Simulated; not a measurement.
# C8H12O2: single points with varied inputs

Aim: run C8H12O2 under a spread of inputs, and see what each costs and gives.

Computed with an electronic-structure code, Gaussian basis. Level: the settings change from run to run.

## 1. The molecule

An earlier PBE0-D4 in a triple-zeta def2 set relaxation fixed the geometry.

SMILES `CC1(C)CCC(=O)CC1=O`, 22 atoms, charge 0, spin multiplicity 1.

Atoms are counted from 1 here; the program's logs count them from 0.

Bond lengths: C1–C2 1.523 Å, C1–H11 1.093 Å, C1–H12 1.090 Å, C1–H13 1.093 Å, C2–C3 1.534 Å, C2–C4 1.531 Å, C2–C9 1.527 Å, C3–H14 1.093 Å, C3–H15 1.093 Å, C3–H16 1.091 Å, C4–C5 1.522 Å, C4–H17 1.096 Å, C4–H18 1.094 Å, C5–C6 1.512 Å, C5–H19 1.095 Å, C5–H20 1.093 Å, C6–O7 1.204 Å, C6–C8 1.508 Å and more. Angles: C2–C1–H11 111.2°, C2–C1–H12 110.5°, C2–C1–H13 110.1°, H11–C1–H12 108.1°, H11–C1–H13 108.1°, H12–C1–H13 108.8°, C1–C2–C3 109.7°, C1–C2–C4 110.5°, C1–C2–C9 109.3°, C3–C2–C4 111.1°, C3–C2–C9 106.1°, C4–C2–C9 110.2°, C2–C3–H14 109.7°, C2–C3–H15 112.6°, C2–C3–H16 110.0°, H14–C3–H15 108.0°, H14–C3–H16 108.7°, H15–C3–H16 107.7° and more.

## 2. B3LYP/aug-cc-pVDZ

Options: atoms shaken by 0.03 Å, a grid of angular degree 11, D4 dispersion, relativity set to scalar.

in.yaml reads:

```yaml
crystal:
  periodic: [false, false, false]
  atoms:
    - {symbol: C, position_ang: [-0.267083, -1.953426, -1.007223]}
    - {symbol: C, position_ang: [-0.314277, -0.637866, -0.201973]}
    - {symbol: C, position_ang: [-1.737309, -0.312239, 0.053739]}
    - {symbol: C, position_ang: [0.296639, 0.454045, -1.132519]}
    - {symbol: C, position_ang: [0.419612, 1.810538, -0.365721]}
    - {symbol: C, position_ang: [0.827592, 1.746500, 1.015424]}
    - {symbol: O, position_ang: [0.722648, 2.662484, 1.777741]}
    - {symbol: C, position_ang: [1.371145, 0.367603, 1.457086]}
    - {symbol: C, position_ang: [0.372477, -0.820939, 1.064065]}
    - {symbol: O, position_ang: [0.322843, -1.729161, 1.788838]}
    - {symbol: H, position_ang: [0.743496, -2.239160, -1.311502]}
    - {symbol: H, position_ang: [-0.665373, -2.696803, -0.414739]}
    - {symbol: H, position_ang: [-0.875253, -1.920371, -1.917842]}
    - {symbol: H, position_ang: [-2.319334, -0.151007, -0.825643]}
    - {symbol: H, position_ang: [-1.876825, 0.587492, 0.735308]}
    - {symbol: H, position_ang: [-2.198003, -1.085047, 0.647680]}
    - {symbol: H, position_ang: [1.256391, 0.118877, -1.405495]}
    - {symbol: H, position_ang: [-0.254833, 0.506380, -2.071700]}
    - {symbol: H, position_ang: [1.089173, 2.503125, -0.902564]}
    - {symbol: H, position_ang: [-0.600380, 2.277408, -0.401729]}
    - {symbol: H, position_ang: [1.512051, 0.327752, 2.491511]}
    - {symbol: H, position_ang: [2.257154, 0.232529, 0.944250]}
basis:
  gaussian: {orbitals: aug-cc-pVDZ, final_grid: {core_spheres: 5, valence_spheres: 4, degree: 11}}
hamiltonian: {xc: {name: B3LYP}, dispersion: d4, pseudopotentials: {relativity: scalar}}
output: {forces: true}
```

On the command line:

```console
$ dft run in.yaml --threads 5 --pin off --events-out ev --progress --plain --max-ram 66560MiB --backend cuda --devices 0, --max-vram 37GiB
```

Output (excerpt; [...] marks lines left out):

```text
Functional definition: B3LYP
  name "B3LYP"
  cite "Stephens, Devlin, Chabalowski & Frisch, J. Phys. Chem. 98, 11623 (1994) doi:10.1021/j100096a001"
  cite "Becke, Phys. Rev. A 38, 3098 (1988) doi:10.1103/PhysRevA.38.3098"
  cite "Lee, Yang & Parr, Phys. Rev. B 37, 785 (1988) doi:10.1103/PhysRevB.37.785"
  cite "Vosko, Wilk & Nusair, Can. J. Phys. 58, 1200 (1980) doi:10.1139/p80-159"
[...]
2950 factors; their error is unknown
[...]
mean field -12592.46430553 eV, -462.7645277493 hartree, gradient 5.0e-5 eV, S^2 0.000000; 0 other end points of the search recorded, 0 dependent functions left out
[...]
reference -12592.46475067 eV, -462.7645441078 hartree; 38, 38 occupied and 300, 300 virtual orbitals, 2950 factors
Total energy: -12593.46813425 eV, -462.8014177746 hartree
Relativity: scalar
Atom 0 at    -0.267083    -1.953426    -1.007223 Å, force     0.586175     1.433091    -0.833740 eV/Å
Atom 1 at    -0.314277    -0.637866    -0.201973 Å, force    -0.299998    -0.527612    -3.926221 eV/Å
Atom 2 at    -1.737309    -0.312239     0.053739 Å, force    -1.487652     1.488528     2.639687 eV/Å
Atom 3 at     0.296639     0.454045    -1.132519 Å, force    -0.233783     0.520355     2.206430 eV/Å
Atom 4 at     0.419612     1.810538    -0.365721 Å, force    -1.974704     0.500384    -3.521637 eV/Å
Atom 5 at     0.827592     1.746500     1.015424 Å, force     0.884302    -2.411299     1.264109 eV/Å
Atom 6 at     0.722648     2.662484     1.777741 Å, force     0.010342     1.312435     1.114005 eV/Å
Atom 7 at     1.371145     0.367603     1.457086 Å, force    -3.728249     0.522076    -0.755650 eV/Å
Atom 8 at     0.372477    -0.820939     1.064065 Å, force     3.139861     4.663878    -0.717733 eV/Å
Atom 9 at     0.322843    -1.729161     1.788838 Å, force    -0.876396    -3.749458     2.485806 eV/Å
Atom 10 at     0.743496    -2.239160    -1.311502 Å, force     0.226677     0.032219     0.099693 eV/Å
Atom 11 at    -0.665373    -2.696803    -0.414739 Å, force    -0.882265    -2.080823     1.414579 eV/Å
Atom 12 at    -0.875253    -1.920371    -1.917842 Å, force    -0.032543     0.163173    -0.198923 eV/Å
Atom 13 at    -2.319334    -0.151007    -0.825643 Å, force    -0.297788     0.062644    -0.966084 eV/Å
Atom 14 at    -1.876825     0.587492     0.735308 Å, force     0.276071    -0.509146    -0.921625 eV/Å
Atom 15 at    -2.198003    -1.085047     0.647680 Å, force    -0.249941    -0.764208     0.097152 eV/Å
Atom 16 at     1.256391     0.118877    -1.405495 Å, force     1.722251    -0.415091    -0.414990 eV/Å
Atom 17 at    -0.254833     0.506380    -2.071700 Å, force    -0.399190     0.267041     0.022706 eV/Å
Atom 18 at     1.089173     2.503125    -0.902564 Å, force    -0.112743    -0.038284     0.105391 eV/Å
Atom 19 at    -0.600380     2.277408    -0.401729 Å, force     0.815362     0.030153     0.295235 eV/Å
Atom 20 at     1.512051     0.327752     2.491511 Å, force     0.444753     0.074962     1.817544 eV/Å
Atom 21 at     2.257154     0.232529     0.944250 Å, force     2.469458    -0.575019    -1.305733 eV/Å
Dipole moment:    -0.047893    -0.147291    -0.849707 e Å
```

Run time: 5.5 s. Hardware: 1 × H100 (card shared with other runs) with 5 threads of AMD EPYC 7R13, shared host.

Largest force 5.668 eV/Å, dipole 4.15 D.

## 3. HF/def2-mTZVPP

This run has atoms shaken by 0.08 Å.

in.yaml reads:

```yaml
crystal:
  periodic: [false, false, false]
  atoms:
    - {symbol: C, position_ang: [-0.258934, -1.979215, -1.100658]}
    - {symbol: C, position_ang: [-0.355764, -0.655931, -0.295728]}
    - {symbol: C, position_ang: [-1.778888, -0.254468, 0.242538]}
    - {symbol: C, position_ang: [0.325170, 0.391695, -1.128594]}
    - {symbol: C, position_ang: [0.331770, 1.693191, -0.506517]}
    - {symbol: C, position_ang: [0.797616, 1.731158, 1.063531]}
    - {symbol: O, position_ang: [0.760058, 2.770179, 1.827474]}
    - {symbol: C, position_ang: [1.487925, 0.519544, 1.438198]}
    - {symbol: C, position_ang: [0.380006, -0.924898, 1.090011]}
    - {symbol: O, position_ang: [0.338681, -1.794751, 1.878320]}
    - {symbol: H, position_ang: [0.880962, -2.030135, -1.370495]}
    - {symbol: H, position_ang: [-0.611756, -2.789398, -0.399405]}
    - {symbol: H, position_ang: [-0.798887, -1.829060, -1.928207]}
    - {symbol: H, position_ang: [-2.372157, -0.159131, -0.788123]}
    - {symbol: H, position_ang: [-1.945201, 0.597584, 0.763335]}
    - {symbol: H, position_ang: [-2.032857, -1.167796, 0.557542]}
    - {symbol: H, position_ang: [1.452545, 0.103820, -1.387847]}
    - {symbol: H, position_ang: [-0.346794, 0.584587, -1.988423]}
    - {symbol: H, position_ang: [1.130410, 2.450624, -0.868035]}
    - {symbol: H, position_ang: [-0.565198, 2.305854, -0.416607]}
    - {symbol: H, position_ang: [1.591623, 0.339063, 2.287205]}
    - {symbol: H, position_ang: [2.311210, 0.149652, 0.929179]}
basis:
  gaussian: {orbitals: def2-mTZVPP}
hamiltonian: {xc: {name: HF}}
output: {forces: true}
```

On the command line:

```console
$ dft run in.yaml --threads 5 --pin off --events-out ev --progress --plain --max-ram 66560MiB --backend cpu
```

Output (excerpt; [...] marks lines left out):

```text
Functional definition: HF
  name "HF"
  cite "Fock, Z. Phys. 61, 126 (1930) doi:10.1007/BF01340294"
  parent pbe
[...]
2404 factors; integrals over basis functions are off by at most 1.3e-3 eV
[...]
mean field -12506.80512216 eV, -459.6166108225 hartree, gradient 2.2e-5 eV, S^2 0.000000; 0 other end points of the search recorded, 0 dependent functions left out
[...]
reference -12506.80512216 eV, -459.6166108225 hartree; 38, 38 occupied and 222, 222 virtual orbitals, 2404 factors
Total energy: -12506.80512216 eV, -459.6166108225 hartree
Atom 0 at    -0.258934    -1.979215    -1.100658 Å, force     3.056253     0.143274     4.512629 eV/Å
Atom 1 at    -0.355764    -0.655931    -0.295728 Å, force     1.027953    -1.202885     2.613757 eV/Å
Atom 2 at    -1.778888    -0.254468     0.242538 Å, force     0.724197    -1.036637    -8.354112 eV/Å
[...]
Atom 12 at    -0.798887    -1.829060    -1.928207 Å, force    -2.095236    -0.307873    -3.269031 eV/Å
Atom 13 at    -2.372157    -0.159131    -0.788123 Å, force     0.799553     0.143004     2.434672 eV/Å
Atom 14 at    -1.945201     0.597584     0.763335 Å, force    -0.004516     2.034099     2.070150 eV/Å
Atom 15 at    -2.032857    -1.167796     0.557542 Å, force    -2.134064    -2.641756     2.501867 eV/Å
Atom 16 at     1.452545     0.103820    -1.387847 Å, force    -3.050455     0.452271     0.083593 eV/Å
Atom 17 at    -0.346794     0.584587    -1.988423 Å, force     1.188668    -1.001503    -0.219795 eV/Å
Atom 18 at     1.130410     2.450624    -0.868035 Å, force    -1.491307    -1.588651    -0.105403 eV/Å
Atom 19 at    -0.565198     2.305854    -0.416607 Å, force    -0.260973    -0.627708    -0.949329 eV/Å
Atom 20 at     1.591623     0.339063     2.287205 Å, force     1.991472    -1.750339    13.891045 eV/Å
Atom 21 at     2.311210     0.149652     0.929179 Å, force     1.540659     0.302565    -1.556805 eV/Å
Dipole moment:    -0.110086    -0.383036    -0.986889 e Å
```

Wall time 6 s (5 threads of AMD EPYC 7R13, shared host).

Largest force 14.142 eV/Å, dipole 5.11 D.

## 4. revPBE/x2c-TZVPPall

Set apart from the defaults: charge -1, multiplicity 2, atoms shaken by 0.15 Å, D3(BJ) dispersion, high accuracy.

in.yaml reads:

```yaml
crystal:
  periodic: [false, false, false]
  atoms:
    - {symbol: C, position_ang: [-0.230240, -2.075409, -1.031642]}
    - {symbol: C, position_ang: [-0.501335, -0.725240, -0.230537]}
    - {symbol: C, position_ang: [-1.750724, -0.240488, -0.096608]}
    - {symbol: C, position_ang: [0.369819, 0.388848, -1.246418]}
    - {symbol: C, position_ang: [0.571158, 1.797949, -0.439404]}
    - {symbol: C, position_ang: [0.776776, 1.735102, 1.063839]}
    - {symbol: O, position_ang: [0.877515, 2.815373, 1.669742]}
    - {symbol: C, position_ang: [1.301700, 0.586224, 1.458959]}
    - {symbol: C, position_ang: [0.317065, -0.710945, 1.099344]}
    - {symbol: O, position_ang: [0.154304, -1.557513, 1.763571]}
    - {symbol: H, position_ang: [0.870889, -1.932935, -1.346538]}
    - {symbol: H, position_ang: [-0.532217, -2.711483, -0.684115]}
    - {symbol: H, position_ang: [-0.780460, -2.105609, -2.126247]}
    - {symbol: H, position_ang: [-2.445277, -0.053632, -1.044508]}
    - {symbol: H, position_ang: [-1.925553, 0.688939, 0.687502]}
    - {symbol: H, position_ang: [-2.261480, -0.958515, 0.774315]}
    - {symbol: H, position_ang: [1.506957, 0.200409, -1.300533]}
    - {symbol: H, position_ang: [-0.449201, 0.294819, -2.000632]}
    - {symbol: H, position_ang: [1.262563, 2.410888, -0.879639]}
    - {symbol: H, position_ang: [-0.494485, 2.399092, -0.379952]}
    - {symbol: H, position_ang: [1.540465, 0.342937, 2.627227]}
    - {symbol: H, position_ang: [2.253475, 0.314602, 0.942098]}
basis:
  gaussian: {orbitals: x2c-TZVPPall}
total_charge: -1
magnetization: {spin_polarized: true, initial_magnetization: 1}
hamiltonian: {xc: {name: revPBE}, dispersion: d3bj}
accuracy: high
```

On the command line:

```console
$ dft run in.yaml --threads 5 --pin off --events-out ev --progress --plain --max-ram 66560MiB --backend cuda --devices 0, --max-vram 37GiB
```

Output (excerpt; [...] marks lines left out):

```text
Functional definition: revPBE
  name "revPBE"
  cite "Zhang & Yang, Phys. Rev. Lett. 80, 890 (1998) doi:10.1103/PhysRevLett.80.890"
  cite "Perdew, Burke & Ernzerhof, Phys. Rev. Lett. 77, 3865 (1996) doi:10.1103/PhysRevLett.77.3865"
[...]
8749 factors; integrals over basis functions are off by at most 2.0e-7 eV
[...]
mean field -12584.04990970 eV, -462.4553044061 hartree, gradient 6.0e-8 eV, S^2 0.752667; 6 other end points of the search recorded, 0 dependent functions left out
reference -12584.04991569 eV, -462.4553046261 hartree; 39, 38 occupied and 439, 440 virtual orbitals, 8749 factors
Total energy: -12585.66139965 eV, -462.5145255693 hartree
Relativity: scalar
```

Run time: 25 s. Hardware: 1 × H100 (card shared with other runs) with 5 threads of AMD EPYC 7R13, shared host; peak host memory 2.2 GiB.

⟨S²⟩ 0.753.

## 5. PBE0-DH/ANO-RCC-VTZP

This run has charge -1, multiplicity 2, the search for lower states set to off.

in.yaml reads:

```yaml
crystal:
  periodic: [false, false, false]
  atoms:
    - {symbol: C, position_ang: [-0.278137, -1.979988, -0.999295]}
    - {symbol: C, position_ang: [-0.321206, -0.647011, -0.264245]}
    - {symbol: C, position_ang: [-1.772598, -0.300083, 0.090628]}
    - {symbol: C, position_ang: [0.315031, 0.454523, -1.116134]}
    - {symbol: C, position_ang: [0.363538, 1.807398, -0.419486]}
    - {symbol: C, position_ang: [0.808592, 1.719196, 1.022483]}
    - {symbol: O, position_ang: [0.747309, 2.654896, 1.776906]}
    - {symbol: C, position_ang: [1.327509, 0.371114, 1.457118]}
    - {symbol: C, position_ang: [0.419293, -0.778271, 1.065001]}
    - {symbol: O, position_ang: [0.282269, -1.731757, 1.785171]}
    - {symbol: H, position_ang: [0.743425, -2.238699, -1.289922]}
    - {symbol: H, position_ang: [-0.661783, -2.778688, -0.364337]}
    - {symbol: H, position_ang: [-0.885671, -1.928405, -1.906349]}
    - {symbol: H, position_ang: [-2.352048, -0.156197, -0.825317]}
    - {symbol: H, position_ang: [-1.853323, 0.611877, 0.687176]}
    - {symbol: H, position_ang: [-2.220618, -1.112774, 0.663932]}
    - {symbol: H, position_ang: [1.327823, 0.141942, -1.393990]}
    - {symbol: H, position_ang: [-0.239785, 0.540840, -2.054650]}
    - {symbol: H, position_ang: [1.052526, 2.487939, -0.930050]}
    - {symbol: H, position_ang: [-0.606487, 2.310742, -0.426038]}
    - {symbol: H, position_ang: [1.533983, 0.350046, 2.525378]}
    - {symbol: H, position_ang: [2.270366, 0.201348, 0.916009]}
basis:
  gaussian: {orbitals: ANO-RCC-VTZP}
total_charge: -1
magnetization: {spin_polarized: true, initial_magnetization: 1}
hamiltonian: {xc: {name: PBE0-DH}}
scf: {lower_state_search: off}
```

Launched as before.

Output (excerpt; [...] marks lines left out):

```text
Functional definition: PBE0-DH
  name "PBE0-DH"
  cite "Brémond & Adamo, J. Chem. Phys. 135, 024106 (2011) doi:10.1063/1.3604569"
  cite "Perdew, Burke & Ernzerhof, Phys. Rev. Lett. 77, 3865 (1996) doi:10.1103/PhysRevLett.77.3865"
[...]
2670 factors; integrals over basis functions are off by at most 9.8e-4 eV
[...]
mean field -12575.08839883 eV, -462.1259749559 hartree, gradient 3.4e-6 eV, S^2 0.750804; 0 other end points of the search recorded, 0 dependent functions left out
10 core orbitals not correlated: weight in the atoms' cores, before any rotation towards them, 1.000 or more for the frozen orbitals, at most 0.000 for the correlated occupied ones
reference -12575.08843986 eV, -462.1259764639 hartree; 29, 28 occupied and 429, 430 virtual orbitals, 2670 factors
second order -61.31386685 eV of doubles, -0.00000000 eV of singles
Total energy: -12582.75267322 eV, -462.4076318447 hartree
Relativity: scalar
Checks for a lower state left out: stability, starts, cluster_reference, orbital_swaps, neighbouring_geometries, increment
```

It took 19 s on 1 × H100 (card shared with other runs) with 5 threads of AMD EPYC 7R13, shared host; peak host memory 3.5 GiB.

⟨S²⟩ 0.751.

## 6. BLYP/def2-mTZVPP

Set apart from the defaults: charge -1, multiplicity 2, restricted open-shell orbitals, the search for lower states set to full.

Changes to in.yaml since step 5:

```diff
@@ -26,6 +26,7 @@
 basis:
-  gaussian: {orbitals: ANO-RCC-VTZP}
+  gaussian: {orbitals: def2-mTZVPP}
 total_charge: -1
-magnetization: {spin_polarized: true, initial_magnetization: 1}
-hamiltonian: {xc: {name: PBE0-DH}}
-scf: {lower_state_search: off}
+magnetization: {spin_polarized: false, initial_magnetization: 1}
+hamiltonian: {xc: {name: BLYP}}
+scf: {lower_state_search: full}
+output: {forces: true}
```

On the command line:

```console
$ dft run in.yaml --threads 5 --pin off --events-out ev --progress --plain --max-ram 66560MiB --backend cpu
```

Output (excerpt; [...] marks lines left out):

```text
Functional definition: BLYP
  name "BLYP"
  cite "Becke, Phys. Rev. A 38, 3098 (1988) doi:10.1103/PhysRevA.38.3098"
  cite "Lee, Yang & Parr, Phys. Rev. B 37, 785 (1988) doi:10.1103/PhysRevB.37.785"
[...]
2470 factors; their error is unknown
[...]
mean field -12584.28090952 eV, -462.4637934928 hartree, gradient 1.0e-5 eV, S^2 0.750000; 8 other end points of the search recorded, 0 dependent functions left out
[...]
reference -12584.28132873 eV, -462.4638088987 hartree; 39, 38 occupied and 221, 222 virtual orbitals, 2470 factors
Total energy: -12584.28132873 eV, -462.4638088987 hartree
Atom 0 at    -0.278137    -1.979988    -0.999295 Å, force    -0.110006    -0.231202    -0.332433 eV/Å
Atom 1 at    -0.321206    -0.647011    -0.264245 Å, force     0.026360     0.249676     0.544756 eV/Å
Atom 2 at    -1.772598    -0.300083     0.090628 Å, force    -0.569057     0.063638    -0.355685 eV/Å
[...]
Atom 12 at    -0.885671    -1.928405    -1.906349 Å, force    -0.180362    -0.095133    -0.337131 eV/Å
Atom 13 at    -2.352048    -0.156197    -0.825317 Å, force    -0.464666     0.001387    -0.309886 eV/Å
Atom 14 at    -1.853323     0.611877     0.687176 Å, force     0.090837     0.124394     0.070974 eV/Å
Atom 15 at    -2.220618    -1.112774     0.663932 Å, force    -0.105321    -0.206529     0.146011 eV/Å
Atom 16 at     1.327823     0.141942    -1.393990 Å, force     0.239918    -0.075620    -0.040973 eV/Å
Atom 17 at    -0.239785     0.540840    -2.054650 Å, force    -0.168668     0.037118    -0.359984 eV/Å
Atom 18 at     1.052526     2.487939    -0.930050 Å, force     0.237831     0.305131    -0.432261 eV/Å
Atom 19 at    -0.606487     2.310742    -0.426038 Å, force    -0.412490     0.166185    -0.181403 eV/Å
Atom 20 at     1.533983     0.350046     2.525378 Å, force     0.024395     0.016084     0.280181 eV/Å
Atom 21 at     2.270366     0.201348     0.916009 Å, force     1.139312    -0.152314     0.133546 eV/Å
Dipole moment:    -0.213740    -0.252469    -1.070939 e Å
```

Wall time 26 s (5 threads of AMD EPYC 7R13, shared host).

Largest force 5.083 eV/Å.

## 7. PBE0/aug-cc-pVTZ

This run has charge +1, multiplicity 2, D4 dispersion.

Changes to in.yaml since step 6:

```diff
@@ -26,7 +26,6 @@
 basis:
-  gaussian: {orbitals: def2-mTZVPP}
-total_charge: -1
-magnetization: {spin_polarized: false, initial_magnetization: 1}
-hamiltonian: {xc: {name: BLYP}}
-scf: {lower_state_search: full}
+  gaussian: {orbitals: aug-cc-pVTZ}
+total_charge: 1
+magnetization: {spin_polarized: true, initial_magnetization: 1}
+hamiltonian: {xc: {name: PBE0}, dispersion: d4}
 output: {forces: true}
```

On the command line:

```console
$ dft run in.yaml --threads 5 --pin off --events-out ev --progress --plain --max-ram 66560MiB --backend cuda --devices 0, --max-vram 37GiB
```

Output (excerpt; [...] marks lines left out):

```text
Functional definition: PBE0
  name "PBE0"
  cite "Adamo & Barone, J. Chem. Phys. 110, 6158 (1999) doi:10.1063/1.478522"
  cite "Perdew, Burke & Ernzerhof, Phys. Rev. Lett. 77, 3865 (1996) doi:10.1103/PhysRevLett.77.3865"
  parent pbe
[...]
2782 factors; their error is unknown
[...]
mean field -12566.92814086 eV, -461.8260910067 hartree, gradient 2.5e-5 eV, S^2 0.764483; 2 other end points of the search recorded, 0 dependent functions left out
[...]
reference -12566.92819011 eV, -461.8260928167 hartree; 38, 37 occupied and 698, 699 virtual orbitals, 2782 factors
Total energy: -12567.42792425 eV, -461.8444577077 hartree
Atom 0 at    -0.278137    -1.979988    -0.999295 Å, force     0.234155    -0.230815     0.127163 eV/Å
Atom 1 at    -0.321206    -0.647011    -0.264245 Å, force    -0.300711     0.027229    -0.805169 eV/Å
[...]
Atom 12 at    -0.885671    -1.928405    -1.906349 Å, force     0.037401     0.100006     0.082032 eV/Å
Atom 13 at    -2.352048    -0.156197    -0.825317 Å, force     0.170618    -0.018274    -0.014312 eV/Å
Atom 14 at    -1.853323     0.611877     0.687176 Å, force    -0.088047    -0.012696    -0.012754 eV/Å
Atom 15 at    -2.220618    -1.112774     0.663932 Å, force    -0.039953     0.039722    -0.032327 eV/Å
Atom 16 at     1.327823     0.141942    -1.393990 Å, force    -0.044749     0.048339    -0.034503 eV/Å
Atom 17 at    -0.239785     0.540840    -2.054650 Å, force     0.031543    -0.024979     0.113822 eV/Å
Atom 18 at     1.052526     2.487939    -0.930050 Å, force     0.021438     0.028792     0.063016 eV/Å
Atom 19 at    -0.606487     2.310742    -0.426038 Å, force     0.039151     0.039390     0.070128 eV/Å
Atom 20 at     1.533983     0.350046     2.525378 Å, force     0.056477    -0.039714     0.058443 eV/Å
Atom 21 at     2.270366     0.201348     0.916009 Å, force     0.027722    -0.013911    -0.012021 eV/Å
Dipole moment:     0.221089     0.051495    -0.378891 e Å
```

Run time: 23 s. Hardware: 1 × H100 (card shared with other runs) with 5 threads of AMD EPYC 7R13, shared host; peak host memory 1.8 GiB.

Largest force 1.513 eV/Å, ⟨S²⟩ 0.764.

[end of part 1 of 2]
